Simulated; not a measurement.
**F3HOSW: single points with varied inputs**

How do the results and run time of F3HOSW respond when the settings are drawn wide?

Method: the settings change from run to run; program: unnamed code, Gaussian basis.

### 1 The geometry

The geometry comes from an earlier relaxation with PBE0-D4 in a triple-zeta def2 set; it is a stationary point, not always the lowest conformer. W takes a core potential in def2 sets; no spin-orbit term is included.

SMILES `[OH][W]([F])([F])([F])=[S]`, 7 atoms, charge 0, spin multiplicity 1.

Atoms are counted from 1 here; the program's logs count them from 0.

Bond lengths: O1–W2 1.870 Å, O1–H7 0.961 Å, W2–F3 1.847 Å, W2–F4 1.866 Å, W2–F5 1.855 Å, W2–S6 2.101 Å. Angles: W2–O1–H7 124.7°, O1–W2–F3 86.5°, O1–W2–F4 85.4°, O1–W2–F5 144.0°, O1–W2–S6 108.0°, F3–W2–F4 152.6°, F3–W2–F5 86.9°, F3–W2–S6 104.6°, F4–W2–F5 84.3°, F4–W2–S6 102.8°, F5–W2–S6 107.9°.

### 2 wB97X/def2-SVPD

This run has atoms shaken by 0.08 Å.

Input file in.yaml:

```yaml
crystal:
  periodic: [false, false, false]
  atoms:
    - {symbol: O, position_ang: [0.528653, -1.541077, 0.497685]}
    - {symbol: W, position_ang: [0.055751, 0.302087, -0.215983]}
    - {symbol: F, position_ang: [2.085426, 0.458552, -0.238641]}
    - {symbol: F, position_ang: [-1.489589, -0.185455, -0.764099]}
    - {symbol: F, position_ang: [-0.067392, 1.438975, -1.547158]}
    - {symbol: S, position_ang: [-0.386117, 1.456796, 1.551450]}
    - {symbol: H, position_ang: [-0.203356, -2.156028, 0.443783]}
basis:
  gaussian: {orbitals: def2-SVPD}
hamiltonian: {xc: {name: wB97X}}
```

On the command line:

```console
dft run in.yaml --threads 4 --pin off --events-out ev --progress --plain --max-ram 10444MiB
```

What it wrote:

```text
Functional definition: wB97X
  name "wB97X"
  cite "Chai & Head-Gordon, J. Chem. Phys. 128, 084106 (2008) doi:10.1063/1.2834918"
  cite "Becke, J. Chem. Phys. 107, 8554 (1997) doi:10.1063/1.475007"
  parameter omega = 0.3/bohr
  parameter cx = 0.157706
  parameter cx1 = 0.726479
  parameter cx2 = 1.04760
  parameter cx3 = -5.70635
  parameter cx4 = 13.2794
  parameter css1 = -4.33879
  parameter css2 = 18.2308
  parameter css3 = -31.7430
  parameter css4 = 17.2901
  parameter cos1 = 2.37031
  parameter cos2 = -11.3995
  parameter cos3 = 6.58405
  parameter cos4 = -3.78132
  # The coefficients of nought are those of the uniform gas.
  exchange = spin_sum(e_x_unif_sr(omega)*poly(b97_u_x, 1 - cx, cx1, cx2, cx3, cx4)) + cx*exact_x_sr(omega)
      + exact_x_lr(omega)
  correlation = spin_sum(e_c_pw_same_spin*poly(b97_u_same, 1, css1, css2, css3, css4))
      + integral(e_c_pw_opposite_spin*poly(b97_u_opposite, 1, cos1, cos2, cos3, cos4))
1405 factors; their error is unknown
459 factors; integrals over basis functions are off by at most 2.1e-5 eV
mean field evaluation 1: about -22851.9398 eV, gradient 8.7e1 eV
mean field evaluation 2: about -22791.6398 eV, gradient 2.1e2 eV
mean field evaluation 4: about -22866.5767 eV, gradient 1.1e1 eV
mean field evaluation 8: about -22866.8434 eV, gradient 9.3e-2 eV
mean field evaluation 16: about -22866.9480 eV, gradient 1.2e-3 eV
mean field -22866.94804496 eV, -840.3448408784 hartree, gradient 6.2e-5 eV, S^2 0.000000; 0 other end points of the search recorded, 0 dependent functions left out
reference -22866.94799587 eV, -840.3448390743 hartree; 33, 33 occupied and 129, 129 virtual orbitals, 1405 factors
Total energy: -22866.94799587 eV, -840.3448390743 hartree
```

Wall time 8.6 s (4 threads of AMD EPYC, shared host); peak memory 0.51 GiB.

### 3 RPBE/def2-mTZVP

This run has unrestricted orbitals, atoms shaken by 0.03 Å, D3(BJ) dispersion.

Input file in.yaml:

```yaml
crystal:
  periodic: [false, false, false]
  atoms:
    - {symbol: O, position_ang: [0.319172, -1.368117, 0.456016]}
    - {symbol: W, position_ang: [0.068815, 0.343487, -0.068967]}
    - {symbol: F, position_ang: [1.891202, 0.494514, -0.231244]}
    - {symbol: F, position_ang: [-1.570706, -0.269955, -0.724664]}
    - {symbol: F, position_ang: [0.021022, 1.459046, -1.549171]}
    - {symbol: S, position_ang: [-0.411511, 1.428098, 1.639789]}
    - {symbol: H, position_ang: [-0.348802, -2.114332, 0.490102]}
basis:
  gaussian: {orbitals: def2-mTZVP}
magnetization: {spin_polarized: true, initial_magnetization: 0}
hamiltonian: {xc: {name: RPBE}, dispersion: d3bj}
output: {forces: true}
```

Launched as before.

What it wrote (excerpt; [...] marks lines left out):

```text
Functional definition: RPBE
  name "RPBE"
  cite "Hammer, Hansen & Nørskov, Phys. Rev. B 59, 7413 (1999) doi:10.1103/PhysRevB.59.7413"
  cite "Perdew, Burke & Ernzerhof, Phys. Rev. Lett. 77, 3865 (1996) doi:10.1103/PhysRevLett.77.3865"
[...]
1193 factors; their error is unknown
[...]
mean field -22885.27239741 eV, -841.0182484102 hartree, gradient 5.5e-5 eV, S^2 0.000000; 0 other end points of the search recorded, 0 dependent functions left out
[...]
reference -22885.27243916 eV, -841.0182499442 hartree; 33, 33 occupied and 109, 109 virtual orbitals, 1193 factors
Total energy: -22886.81157496 eV, -841.0748121416 hartree
Atom 0 at     0.319172    -1.368117     0.456016 Å, force    -0.304519    -3.929487     1.013751 eV/Å
Atom 1 at     0.068815     0.343487    -0.068967 Å, force    -0.292963     0.984925    -1.116771 eV/Å
Atom 2 at     1.891202     0.494514    -0.231244 Å, force     1.809817     0.067648     0.015638 eV/Å
Atom 3 at    -1.570706    -0.269955    -0.724664 Å, force    -1.229357    -0.296358    -0.410167 eV/Å
Atom 4 at     0.021022     1.459046    -1.549171 Å, force    -0.253791     0.953077    -1.126341 eV/Å
Atom 5 at    -0.411511     1.428098     1.639789 Å, force    -0.570767     1.189528     1.707134 eV/Å
Atom 6 at    -0.348802    -2.114332     0.490102 Å, force     0.841580     1.030667    -0.083244 eV/Å
Dipole moment:    -0.117780    -0.500881     0.200663 e Å
```

Run time: 4.2 s. Hardware: 4 threads of AMD EPYC, shared host; peak memory 0.25 GiB.

Largest force 4.070 eV/Å, dipole 2.65 D, ⟨S²⟩ 0.000.

### 4 HSE06/def2-mTZVP

Options: charge +1, multiplicity 2, D3(BJ) with three-body dispersion, the search for lower states set to off.

Input file in.yaml:

```yaml
crystal:
  periodic: [false, false, false]
  atoms:
    - {symbol: O, position_ang: [0.378075, -1.432092, 0.430968]}
    - {symbol: W, position_ang: [0.082727, 0.335796, -0.102623]}
    - {symbol: F, position_ang: [1.919990, 0.491729, -0.212678]}
    - {symbol: F, position_ang: [-1.567212, -0.282487, -0.718076]}
    - {symbol: F, position_ang: [-0.001071, 1.467103, -1.570736]}
    - {symbol: S, position_ang: [-0.442592, 1.448964, 1.600312]}
    - {symbol: H, position_ang: [-0.308717, -2.097013, 0.527034]}
basis:
  gaussian: {orbitals: def2-mTZVP}
total_charge: 1
magnetization: {spin_polarized: true, initial_magnetization: 1}
hamiltonian: {xc: {name: HSE06}, dispersion: d3bjatm}
scf: {lower_state_search: off}
output: {forces: true}
```

Same command.

What it wrote (excerpt; [...] marks lines left out):

```text
Functional definition: HSE06
  name "HSE06"
  cite "Heyd, Scuseria & Ernzerhof, J. Chem. Phys. 118, 8207 (2003) doi:10.1063/1.1564060"
  cite "Krukau, Vydrov, Izmaylov & Scuseria, J. Chem. Phys. 125, 224106 (2006) doi:10.1063/1.2404663"
  cite "Heyd & Scuseria, J. Chem. Phys. 120, 7274 (2004) doi:10.1063/1.1668634"
  cite "Ernzerhof & Perdew, J. Chem. Phys. 109, 3313 (1998) doi:10.1063/1.476928"
  cite "Perdew, Burke & Ernzerhof, Phys. Rev. Lett. 77, 3865 (1996) doi:10.1103/PhysRevLett.77.3865"
  parent pbe
[...]
  # The whole range is PBE's own exchange, as in plane waves. The composition of these papers is wPBEh.
[...]
1247 factors; their error is unknown
101 factors; integrals over basis functions are off by at most 2.6e-7 eV
[...]
mean field -22859.44957492 eV, -840.0692771870 hartree, gradient 3.8e-6 eV, S^2 0.768356; 0 other end points of the search recorded, 0 dependent functions left out
[...]
reference -22859.44961461 eV, -840.0692786453 hartree; 33, 32 occupied and 109, 110 virtual orbitals, 1247 factors
Total energy: -22859.58683926 eV, -840.0743215582 hartree
Atom 0 at     0.378075    -1.432092     0.430968 Å, force     0.389472     1.461560     0.457674 eV/Å
Atom 1 at     0.082727     0.335796    -0.102623 Å, force     1.165269    -2.164726    -4.673105 eV/Å
Atom 2 at     1.919990     0.491729    -0.212678 Å, force    -0.758953    -0.135849     0.088301 eV/Å
Atom 3 at    -1.567212    -0.282487    -0.718076 Å, force     0.630270     0.179250     0.318469 eV/Å
Atom 4 at    -0.001071     1.467103    -1.570736 Å, force    -0.026991    -0.449796     0.977484 eV/Å
Atom 5 at    -0.442592     1.448964     1.600312 Å, force    -0.824706     1.774228     3.023671 eV/Å
Atom 6 at    -0.308717    -2.097013     0.527034 Å, force    -0.574360    -0.664667    -0.192494 eV/Å
Dipole moment:    -0.321102    -0.209960     0.840034 e Å
Checks for a lower state left out: stability, starts, cluster_reference, orbital_swaps, neighbouring_geometries, increment
```

It took 7.5 s on 4 threads of AMD EPYC, shared host; peak memory 0.49 GiB.

Largest force 5.280 eV/Å, ⟨S²⟩ 0.768.

### 5 B3LYP/def2-TZVPP

Set apart from the defaults: charge +1, multiplicity 2, coordinates scaled by 0.96, relativity set to none.

Input file in.yaml:

```yaml
crystal:
  periodic: [false, false, false]
  atoms:
    - {symbol: O, position_ang: [0.362952, -1.374808, 0.413729]}
    - {symbol: W, position_ang: [0.079418, 0.322364, -0.098518]}
    - {symbol: F, position_ang: [1.843191, 0.472060, -0.204170]}
    - {symbol: F, position_ang: [-1.504523, -0.271188, -0.689353]}
    - {symbol: F, position_ang: [-0.001028, 1.408418, -1.507907]}
    - {symbol: S, position_ang: [-0.424888, 1.391005, 1.536299]}
    - {symbol: H, position_ang: [-0.296368, -2.013133, 0.505952]}
basis:
  gaussian: {orbitals: def2-TZVPP}
total_charge: 1
magnetization: {spin_polarized: true, initial_magnetization: 1}
hamiltonian: {xc: {name: B3LYP}, pseudopotentials: {relativity: none}}
output: {forces: true}
```

Same command.

What it wrote (excerpt; [...] marks lines left out):

```text
Functional definition: B3LYP
  name "B3LYP"
  cite "Stephens, Devlin, Chabalowski & Frisch, J. Phys. Chem. 98, 11623 (1994) doi:10.1021/j100096a001"
  cite "Becke, Phys. Rev. A 38, 3098 (1988) doi:10.1103/PhysRevA.38.3098"
  cite "Lee, Yang & Parr, Phys. Rev. B 37, 785 (1988) doi:10.1103/PhysRevB.37.785"
  cite "Vosko, Wilk & Nusair, Can. J. Phys. 58, 1200 (1980) doi:10.1139/p80-159"
[...]
1354 factors; their error is unknown
[...]
mean field -22876.47970938 eV, -840.6951230848 hartree, gradient 8.5e-6 eV, S^2 0.758684; 2 other end points of the search recorded, 0 dependent functions left out
[...]
reference -22876.47995036 eV, -840.6951319408 hartree; 33, 32 occupied and 203, 204 virtual orbitals, 1354 factors
Total energy: -22876.47995036 eV, -840.6951319408 hartree
Atom 0 at     0.362952    -1.374808     0.413729 Å, force     2.081030    -0.320808     1.208828 eV/Å
Atom 1 at     0.079418     0.322364    -0.098518 Å, force     1.426425    -2.353519    -5.342369 eV/Å
Atom 2 at     1.843191     0.472060    -0.204170 Å, force     2.622215     0.181041    -0.127033 eV/Å
Atom 3 at    -1.504523    -0.271188    -0.689353 Å, force    -2.220373    -0.860965    -0.755517 eV/Å
Atom 4 at    -0.001028     1.408418    -1.507907 Å, force    -0.160679     1.586961    -1.650996 eV/Å
Atom 5 at    -0.424888     1.391005     1.536299 Å, force    -1.905696     4.112825     6.574554 eV/Å
Atom 6 at    -0.296368    -2.013133     0.505952 Å, force    -1.842923    -2.345535     0.092532 eV/Å
Dipole moment:    -0.306590    -0.171587     0.734652 e Å
```

Run time: 41 s. Hardware: 4 threads of AMD EPYC, shared host; peak memory 1.3 GiB.

Largest force 7.986 eV/Å, ⟨S²⟩ 0.759.

### 6 B3LYP5/def2-SVP

Set apart from the defaults: atoms shaken by 0.03 Å, a point charge of 0.50 e beside it.

Input file in.yaml:

```yaml
crystal:
  periodic: [false, false, false]
  atoms:
    - {symbol: O, position_ang: [0.407760, -1.445562, 0.467701]}
    - {symbol: W, position_ang: [0.057271, 0.306071, -0.127847]}
    - {symbol: F, position_ang: [1.909896, 0.534376, -0.267808]}
    - {symbol: F, position_ang: [-1.585013, -0.265785, -0.665916]}
    - {symbol: F, position_ang: [-0.033123, 1.488818, -1.596891]}
    - {symbol: S, position_ang: [-0.478822, 1.483017, 1.614477]}
    - {symbol: H, position_ang: [-0.313382, -2.121144, 0.509069]}
basis:
  gaussian: {orbitals: def2-SVP, point_charges: [{charge: 0.50, position_ang: [6.250, 0.858, -0.552]}]}
hamiltonian: {xc: {name: B3LYP5}}
output: {forces: true}
```

The command is unchanged.

What it wrote (excerpt; [...] marks lines left out):

```text
Functional definition: B3LYP5
  name "B3LYP5"
  cite "Stephens, Devlin, Chabalowski & Frisch, J. Phys. Chem. 98, 11623 (1994) doi:10.1021/j100096a001"
  cite "Becke, Phys. Rev. A 38, 3098 (1988) doi:10.1103/PhysRevA.38.3098"
  cite "Lee, Yang & Parr, Phys. Rev. B 37, 785 (1988) doi:10.1103/PhysRevB.37.785"
  cite "Vosko, Wilk & Nusair, Can. J. Phys. 58, 1200 (1980) doi:10.1139/p80-159"
[...]
1033 factors; integrals over basis functions are off by at most 1.3e-3 eV
[...]
mean field -22864.20380784 eV, -840.2439920242 hartree, gradient 4.9e-5 eV, S^2 0.000000; 0 other end points of the search recorded, 0 dependent functions left out
[...]
reference -22864.20410657 eV, -840.2440030022 hartree; 33, 33 occupied and 78, 78 virtual orbitals, 1033 factors
Total energy: -22864.20410657 eV, -840.2440030022 hartree
Atom 0 at     0.407760    -1.445562     0.467701 Å, force    -0.875502    -0.776895    -0.147685 eV/Å
Atom 1 at     0.057271     0.306071    -0.127847 Å, force     0.955054     2.329410     1.698050 eV/Å
Atom 2 at     1.909896     0.534376    -0.267808 Å, force     0.274211    -0.111049    -0.018582 eV/Å
Atom 3 at    -1.585013    -0.265785    -0.665916 Å, force    -1.512610    -0.765561    -0.652962 eV/Å
Atom 4 at    -0.033123     1.488818    -1.596891 Å, force    -0.011094    -0.333913     0.139583 eV/Å
Atom 5 at    -0.478822     1.483017     1.614477 Å, force     0.443905    -0.804008    -1.089629 eV/Å
Atom 6 at    -0.313382    -2.121144     0.509069 Å, force     0.767070     0.459457     0.068405 eV/Å
Dipole moment:    -0.347765    -0.519906     0.155787 e Å
```

It took 3.2 s on 4 threads of AMD EPYC, shared host; peak memory 0.25 GiB.

Largest force 3.037 eV/Å, dipole 3.10 D.

(Part 1 of 2 ends here.)
